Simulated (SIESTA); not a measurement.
ZrB:

```
Zr B
1.0
     0.00000    2.32500    2.32500
     2.32500    0.00000    2.32500
     2.32500    2.32500    0.00000
Zr B
1 1
Cartesian
  0.0000 0.0000 0.0000
  2.3250 2.3250 2.3250
```

Base run:

* Program: SIESTA 5.4.2
* Functional: PBEsol
* Potentials or basis: PseudoDojo 0.4 standard (PBEsol files)
* Basis: DZP (energy shift 0.003 Ry; two zetas on semicore shells)
* Grid cutoff: 800 Ry
* Energy shift: 0.003 Ry
* k mesh: 8 × 8 × 8
* Occupations: fermi-dirac, width 0.05 eV
* Spin: no spin polarisation
* Hubbard terms: Zr d U = 6 eV

Its results: band gap on the k mesh none (metal or under the smearing width); pressure 48.7 GPa.

Q: The run is repeated on the same cell with these changes: hubbard terms from Zr d U = 6 eV to Zr d U = 2 eV. What comes out?

A: Band gap on the k mesh none (metal or under the smearing width); pressure 35.6 GPa.

Caveats: the pressure on the cell as given is tens of GPa; the basis of atomic orbitals isn't converged, which shifts pressures, moduli and gaps; U without spin polarisation on a metal has little footing; the U is typed as a test and isn't derived for this compound.

Time and hardware: of two timed runs behind this (inputs of 2 atoms), the shorter took 2.6 min of wall time and the longer 5.2 min, on one thread of Intel Xeon 6975P-C (Granite Rapids). Launch command: `siesta < ZrB.fdf > ZrB.out 2>&1`. The hosts were shared, so the times are rough.
